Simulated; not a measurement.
# AsH (triplet): PBE, revPBE, r2SCAN over a scan of the distance As1–H2, cc-pVTZ, part 2 of 3

Gaussian basis; cc-pVTZ, all electrons in the functionals.

### 15 revPBE, 1.531 Å

Contents of in.yaml:

```yaml
crystal:
  periodic: [false, false, false]
  atoms:
    - {symbol: As, position_ang: [0.000000, 0.000000, 0.000000]}
    - {symbol: H, position_ang: [0.000000, 0.000000, 1.531400]}
basis:
  gaussian: {orbitals: cc-pVTZ}
magnetization: {spin_polarized: true, initial_magnetization: 2}
hamiltonian: {xc: {name: revPBE}}
```

Command:

```
$ dft run in.yaml --threads 1 --pin off --events-out ev --progress --plain --max-ram 4096MiB --backend cpu
```

Log, shortened:

```text
Functional definition: revPBE
  name "revPBE"
  cite "Zhang & Yang, Phys. Rev. Lett. 80, 890 (1998) doi:10.1103/PhysRevLett.80.890"
  cite "Perdew, Burke & Ernzerhof, Phys. Rev. Lett. 77, 3865 (1996) doi:10.1103/PhysRevLett.77.3865"
[...]
431 factors; their error is unknown
[...]
mean field -60852.42337903 eV, -2236.2853119253 hartree, gradient 1.5e-5 eV, S^2 2.005082; 0 other end points of the search recorded, 0 dependent functions left out
reference -60852.42341368 eV, -2236.2853131986 hartree; 18, 16 occupied and 39, 41 virtual orbitals, 431 factors
Total energy: -60852.42341368 eV, -2236.2853131986 hartree
```

It took 0.6 s on 1 thread of AMD EPYC 7R13, shared host.

From the report: ⟨S²⟩ of the determinant 2.005 (pure triplet: 2.00).

### 16 revPBE, 1.682 Å

Edit in.yaml of step 15 so:

```diff
@@ -4,3 +4,3 @@
     - {symbol: As, position_ang: [0.000000, 0.000000, 0.000000]}
-    - {symbol: H, position_ang: [0.000000, 0.000000, 1.531400]}
+    - {symbol: H, position_ang: [0.000000, 0.000000, 1.682000]}
 basis:
```

Same command.

Log, shortened:

```text
Functional definition: revPBE
  name "revPBE"
  cite "Zhang & Yang, Phys. Rev. Lett. 80, 890 (1998) doi:10.1103/PhysRevLett.80.890"
  cite "Perdew, Burke & Ernzerhof, Phys. Rev. Lett. 77, 3865 (1996) doi:10.1103/PhysRevLett.77.3865"
[...]
431 factors; their error is unknown
[...]
mean field -60852.31068746 eV, -2236.2811705866 hartree, gradient 8.8e-6 eV, S^2 2.006233; 0 other end points of the search recorded, 0 dependent functions left out
reference -60852.31072276 eV, -2236.2811718837 hartree; 18, 16 occupied and 39, 41 virtual orbitals, 431 factors
Total energy: -60852.31072276 eV, -2236.2811718837 hartree
```

Wall time 0.54 s (1 thread of AMD EPYC 7R13, shared host).

From the report: ⟨S²⟩ of the determinant 2.006 (pure triplet: 2.00).

From 1.531 Å: +10.9 kJ/mol.

### 17 revPBE, 1.888 Å

Edit in.yaml of step 16 so:

```diff
@@ -4,3 +4,3 @@
     - {symbol: As, position_ang: [0.000000, 0.000000, 0.000000]}
-    - {symbol: H, position_ang: [0.000000, 0.000000, 1.682000]}
+    - {symbol: H, position_ang: [0.000000, 0.000000, 1.888000]}
 basis:
```

Launched as before.

Log, shortened:

```text
Functional definition: revPBE
  name "revPBE"
  cite "Zhang & Yang, Phys. Rev. Lett. 80, 890 (1998) doi:10.1103/PhysRevLett.80.890"
  cite "Perdew, Burke & Ernzerhof, Phys. Rev. Lett. 77, 3865 (1996) doi:10.1103/PhysRevLett.77.3865"
[...]
431 factors; their error is unknown
[...]
mean field -60851.86312052 eV, -2236.2647228049 hartree, gradient 2.1e-5 eV, S^2 2.010558; 0 other end points of the search recorded, 0 dependent functions left out
reference -60851.86315569 eV, -2236.2647240973 hartree; 18, 16 occupied and 39, 41 virtual orbitals, 431 factors
Total energy: -60851.86315569 eV, -2236.2647240973 hartree
```

Wall time 0.54 s (1 thread of AMD EPYC 7R13, shared host).

From the report: ⟨S²⟩ of the determinant 2.011 (pure triplet: 2.00).

From 1.531 Å: +54.1 kJ/mol.

### 18 revPBE, 2.122 Å

Edit in.yaml of step 17 so:

```diff
@@ -4,3 +4,3 @@
     - {symbol: As, position_ang: [0.000000, 0.000000, 0.000000]}
-    - {symbol: H, position_ang: [0.000000, 0.000000, 1.888000]}
+    - {symbol: H, position_ang: [0.000000, 0.000000, 2.122000]}
 basis:
```

Launched as before.

Log, shortened:

```text
Functional definition: revPBE
  name "revPBE"
  cite "Zhang & Yang, Phys. Rev. Lett. 80, 890 (1998) doi:10.1103/PhysRevLett.80.890"
  cite "Perdew, Burke & Ernzerhof, Phys. Rev. Lett. 77, 3865 (1996) doi:10.1103/PhysRevLett.77.3865"
[...]
431 factors; their error is unknown
[...]
mean field -60851.22793936 eV, -2236.2413803279 hartree, gradient 1.1e-5 eV, S^2 2.028164; 0 other end points of the search recorded, 0 dependent functions left out
reference -60851.22797402 eV, -2236.2413816015 hartree; 18, 16 occupied and 39, 41 virtual orbitals, 431 factors
Total energy: -60851.22797402 eV, -2236.2413816015 hartree
```

Run time: 0.6 s. Hardware: 1 thread of AMD EPYC 7R13, shared host.

From the report: ⟨S²⟩ of the determinant 2.028 (pure triplet: 2.00).

From 1.531 Å: +115.3 kJ/mol.

### 19 revPBE, 2.501 Å

Edit in.yaml of step 18 so:

```diff
@@ -4,3 +4,3 @@
     - {symbol: As, position_ang: [0.000000, 0.000000, 0.000000]}
-    - {symbol: H, position_ang: [0.000000, 0.000000, 2.122000]}
+    - {symbol: H, position_ang: [0.000000, 0.000000, 2.501000]}
 basis:
```

The command is unchanged.

Log, shortened:

```text
Functional definition: revPBE
  name "revPBE"
  cite "Zhang & Yang, Phys. Rev. Lett. 80, 890 (1998) doi:10.1103/PhysRevLett.80.890"
  cite "Perdew, Burke & Ernzerhof, Phys. Rev. Lett. 77, 3865 (1996) doi:10.1103/PhysRevLett.77.3865"
[...]
431 factors; their error is unknown
[...]
mean field -60850.31369710 eV, -2236.2077825443 hartree, gradient 1.7e-5 eV, S^2 2.255277; 2 other end points of the search recorded, 0 dependent functions left out
reference -60850.31373281 eV, -2236.2077838567 hartree; 18, 16 occupied and 39, 41 virtual orbitals, 431 factors
Total energy: -60850.31373281 eV, -2236.2077838567 hartree
```

Run time: 0.75 s. Hardware: 1 thread of AMD EPYC 7R13, shared host.

From the report: ⟨S²⟩ of the determinant 2.255 (pure triplet: 2.00).

From 1.531 Å: +203.6 kJ/mol.

### 20 revPBE, 2.854 Å

Edit in.yaml of step 19 so:

```diff
@@ -4,3 +4,3 @@
     - {symbol: As, position_ang: [0.000000, 0.000000, 0.000000]}
-    - {symbol: H, position_ang: [0.000000, 0.000000, 2.501000]}
+    - {symbol: H, position_ang: [0.000000, 0.000000, 2.854000]}
 basis:
```

The command is unchanged.

Log, shortened:

```text
Functional definition: revPBE
  name "revPBE"
  cite "Zhang & Yang, Phys. Rev. Lett. 80, 890 (1998) doi:10.1103/PhysRevLett.80.890"
  cite "Perdew, Burke & Ernzerhof, Phys. Rev. Lett. 77, 3865 (1996) doi:10.1103/PhysRevLett.77.3865"
[...]
431 factors; their error is unknown
[...]
mean field -60849.84607787 eV, -2236.1905978548 hartree, gradient 3.8e-5 eV, S^2 2.668427; 2 other end points of the search recorded, 0 dependent functions left out
reference -60849.84611602 eV, -2236.1905992568 hartree; 18, 16 occupied and 39, 41 virtual orbitals, 431 factors
Total energy: -60849.84611602 eV, -2236.1905992568 hartree
```

Run time: 1.1 s. Hardware: 1 thread of AMD EPYC 7R13, shared host.

From the report: ⟨S²⟩ of the determinant 2.668 (pure triplet: 2.00). The determinant of revPBE (⟨S²⟩ 2.67) is far from a pure spin state, so its energy mixes those of several spin states; that is harmless only where they are near-degenerate.

From 1.531 Å: +248.7 kJ/mol.

### 21 revPBE, 3.439 Å

Edit in.yaml of step 20 so:

```diff
@@ -4,3 +4,3 @@
     - {symbol: As, position_ang: [0.000000, 0.000000, 0.000000]}
-    - {symbol: H, position_ang: [0.000000, 0.000000, 2.854000]}
+    - {symbol: H, position_ang: [0.000000, 0.000000, 3.439000]}
 basis:
```

Same command.

Log, shortened:

```text
Functional definition: revPBE
  name "revPBE"
  cite "Zhang & Yang, Phys. Rev. Lett. 80, 890 (1998) doi:10.1103/PhysRevLett.80.890"
  cite "Perdew, Burke & Ernzerhof, Phys. Rev. Lett. 77, 3865 (1996) doi:10.1103/PhysRevLett.77.3865"
[...]
431 factors; their error is unknown
[...]
mean field -60849.60648361 eV, -2236.1817929278 hartree, gradient 1.2e-5 eV, S^2 2.943902; 4 other end points of the search recorded, 0 dependent functions left out
reference -60849.60652441 eV, -2236.1817944275 hartree; 18, 16 occupied and 39, 41 virtual orbitals, 431 factors
Total energy: -60849.60652441 eV, -2236.1817944275 hartree
```

It took 2.3 s on 1 thread of AMD EPYC 7R13, shared host.

From the report: ⟨S²⟩ of the determinant 2.944 (pure triplet: 2.00). The determinant of revPBE (⟨S²⟩ 2.94) is far from a pure spin state, so its energy mixes those of several spin states; that is harmless only where they are near-degenerate.

From 1.531 Å: +271.8 kJ/mol.

### 22 revPBE, 4.148 Å

Edit in.yaml of step 21 so:

```diff
@@ -4,3 +4,3 @@
     - {symbol: As, position_ang: [0.000000, 0.000000, 0.000000]}
-    - {symbol: H, position_ang: [0.000000, 0.000000, 3.439000]}
+    - {symbol: H, position_ang: [0.000000, 0.000000, 4.148000]}
 basis:
```

The command is unchanged.

Log, shortened:

```text
Functional definition: revPBE
  name "revPBE"
  cite "Zhang & Yang, Phys. Rev. Lett. 80, 890 (1998) doi:10.1103/PhysRevLett.80.890"
  cite "Perdew, Burke & Ernzerhof, Phys. Rev. Lett. 77, 3865 (1996) doi:10.1103/PhysRevLett.77.3865"
[...]
431 factors; their error is unknown
[...]
mean field -60849.55981920 eV, -2236.1800780427 hartree, gradient 8.1e-5 eV, S^2 2.993384; 0 other end points of the search recorded, 0 dependent functions left out
reference -60849.55986415 eV, -2236.1800796943 hartree; 18, 16 occupied and 39, 41 virtual orbitals, 431 factors
Total energy: -60849.55986415 eV, -2236.1800796943 hartree
```

Run time: 0.72 s. Hardware: 1 thread of AMD EPYC 7R13, shared host.

From the report: ⟨S²⟩ of the determinant 2.993 (pure triplet: 2.00). The determinant of revPBE (⟨S²⟩ 2.99) is far from a pure spin state, so its energy mixes those of several spin states; that is harmless only where they are near-degenerate.

From 1.531 Å: +276.3 kJ/mol.

### 23 revPBE, 5.166 Å

Edit in.yaml of step 22 so:

```diff
@@ -4,3 +4,3 @@
     - {symbol: As, position_ang: [0.000000, 0.000000, 0.000000]}
-    - {symbol: H, position_ang: [0.000000, 0.000000, 4.148000]}
+    - {symbol: H, position_ang: [0.000000, 0.000000, 5.166000]}
 basis:
```

The command is unchanged.

Log, shortened:

```text
Functional definition: revPBE
  name "revPBE"
  cite "Zhang & Yang, Phys. Rev. Lett. 80, 890 (1998) doi:10.1103/PhysRevLett.80.890"
  cite "Perdew, Burke & Ernzerhof, Phys. Rev. Lett. 77, 3865 (1996) doi:10.1103/PhysRevLett.77.3865"
[...]
431 factors; their error is unknown
[...]
mean field -60849.55148538 eV, -2236.1797717805 hartree, gradient 6.1e-6 eV, S^2 3.000186; 3 other end points of the search recorded, 0 dependent functions left out
reference -60849.55153434 eV, -2236.1797735797 hartree; 18, 16 occupied and 39, 41 virtual orbitals, 431 factors
Total energy: -60849.55153434 eV, -2236.1797735797 hartree
```

Wall time 3.8 s (1 thread of AMD EPYC 7R13, shared host).

From the report: ⟨S²⟩ of the determinant 3.000 (pure triplet: 2.00). The determinant of revPBE (⟨S²⟩ 3.00) is far from a pure spin state, so its energy mixes those of several spin states; that is harmless only where they are near-degenerate.

From 1.531 Å: +277.1 kJ/mol.

### 24 r2SCAN, 1.223 Å

Contents of in.yaml:

```yaml
crystal:
  periodic: [false, false, false]
  atoms:
    - {symbol: As, position_ang: [0.000000, 0.000000, 0.000000]}
    - {symbol: H, position_ang: [0.000000, 0.000000, 1.223000]}
basis:
  gaussian: {orbitals: cc-pVTZ}
magnetization: {spin_polarized: true, initial_magnetization: 2}
hamiltonian: {xc: {name: r2SCAN}}
output: {forces: true}
```

The command is unchanged.

Log, shortened:

```text
Functional definition: r2SCAN
  name "r2SCAN"
  cite "Furness, Kaplan, Ning, Perdew & Sun, J. Phys. Chem. Lett. 11, 8208 (2020) doi:10.1021/acs.jpclett.0c02405"
  cite "Furness, Kaplan, Ning, Perdew & Sun, J. Phys. Chem. Lett. 11, 9248 (2020) doi:10.1021/acs.jpclett.0c03077"
  parent r2scan
[...]
431 factors; their error is unknown
[...]
mean field -60855.60082449 eV, -2236.4020808921 hartree, gradient 3.4e-5 eV, S^2 2.007719; 0 other end points of the search recorded, 0 dependent functions left out
[...]
reference -60855.60083383 eV, -2236.4020812356 hartree; 18, 16 occupied and 39, 41 virtual orbitals, 431 factors
Total energy: -60855.60083383 eV, -2236.4020812356 hartree
Atom 0 at     0.000000     0.000000     0.000000 Å, force     0.000000    -0.000000   -11.179857 eV/Å
Atom 1 at     0.000000     0.000000     1.223000 Å, force     0.000000     0.000000    11.179857 eV/Å
Dipole moment:    -0.000000    -0.000000     0.154498 e Å
```

It took 1.4 s on 1 thread of AMD EPYC 7R13, shared host.

From the report: ⟨S²⟩ of the determinant 2.008 (pure triplet: 2.00).

### 25 r2SCAN, 1.352 Å

Contents of in.yaml:

```yaml
crystal:
  periodic: [false, false, false]
  atoms:
    - {symbol: As, position_ang: [0.000000, 0.000000, 0.000000]}
    - {symbol: H, position_ang: [0.000000, 0.000000, 1.352000]}
basis:
  gaussian: {orbitals: cc-pVTZ}
magnetization: {spin_polarized: true, initial_magnetization: 2}
hamiltonian: {xc: {name: r2SCAN}}
```

The command is unchanged.

Log, shortened:

```text
Functional definition: r2SCAN
  name "r2SCAN"
  cite "Furness, Kaplan, Ning, Perdew & Sun, J. Phys. Chem. Lett. 11, 8208 (2020) doi:10.1021/acs.jpclett.0c02405"
  cite "Furness, Kaplan, Ning, Perdew & Sun, J. Phys. Chem. Lett. 11, 9248 (2020) doi:10.1021/acs.jpclett.0c03077"
  parent r2scan
[...]
431 factors; their error is unknown
[...]
mean field -60856.58129327 eV, -2236.4381124555 hartree, gradient 8.4e-6 eV, S^2 2.007876; 0 other end points of the search recorded, 0 dependent functions left out
reference -60856.58130267 eV, -2236.4381128008 hartree; 18, 16 occupied and 39, 41 virtual orbitals, 431 factors
Total energy: -60856.58130267 eV, -2236.4381128008 hartree
```

Run time: 1.4 s. Hardware: 1 thread of AMD EPYC 7R13, shared host.

From the report: ⟨S²⟩ of the determinant 2.008 (pure triplet: 2.00).

### 26 r2SCAN, 1.531 Å

Contents of in.yaml:

```yaml
crystal:
  periodic: [false, false, false]
  atoms:
    - {symbol: As, position_ang: [0.000000, 0.000000, 0.000000]}
    - {symbol: H, position_ang: [0.000000, 0.000000, 1.531400]}
basis:
  gaussian: {orbitals: cc-pVTZ}
magnetization: {spin_polarized: true, initial_magnetization: 2}
hamiltonian: {xc: {name: r2SCAN}}
output: {forces: true}
```

Launched as before.

Log, shortened:

```text
Functional definition: r2SCAN
  name "r2SCAN"
  cite "Furness, Kaplan, Ning, Perdew & Sun, J. Phys. Chem. Lett. 11, 8208 (2020) doi:10.1021/acs.jpclett.0c02405"
  cite "Furness, Kaplan, Ning, Perdew & Sun, J. Phys. Chem. Lett. 11, 9248 (2020) doi:10.1021/acs.jpclett.0c03077"
  parent r2scan
[...]
431 factors; their error is unknown
[...]
mean field -60856.93687003 eV, -2236.4511796604 hartree, gradient 7.2e-5 eV, S^2 2.008415; 0 other end points of the search recorded, 0 dependent functions left out
[...]
reference -60856.93687950 eV, -2236.4511800082 hartree; 18, 16 occupied and 39, 41 virtual orbitals, 431 factors
Total energy: -60856.93687950 eV, -2236.4511800082 hartree
Atom 0 at     0.000000     0.000000     0.000000 Å, force     0.000000     0.000000     0.049067 eV/Å
Atom 1 at     0.000000     0.000000     1.531400 Å, force     0.000000    -0.000000    -0.049067 eV/Å
Dipole moment:    -0.000000     0.000000     0.053171 e Å
```

It took 1.5 s on 1 thread of AMD EPYC 7R13, shared host.

From the report: ⟨S²⟩ of the determinant 2.008 (pure triplet: 2.00).

(Part 2 of 3 ends here.)
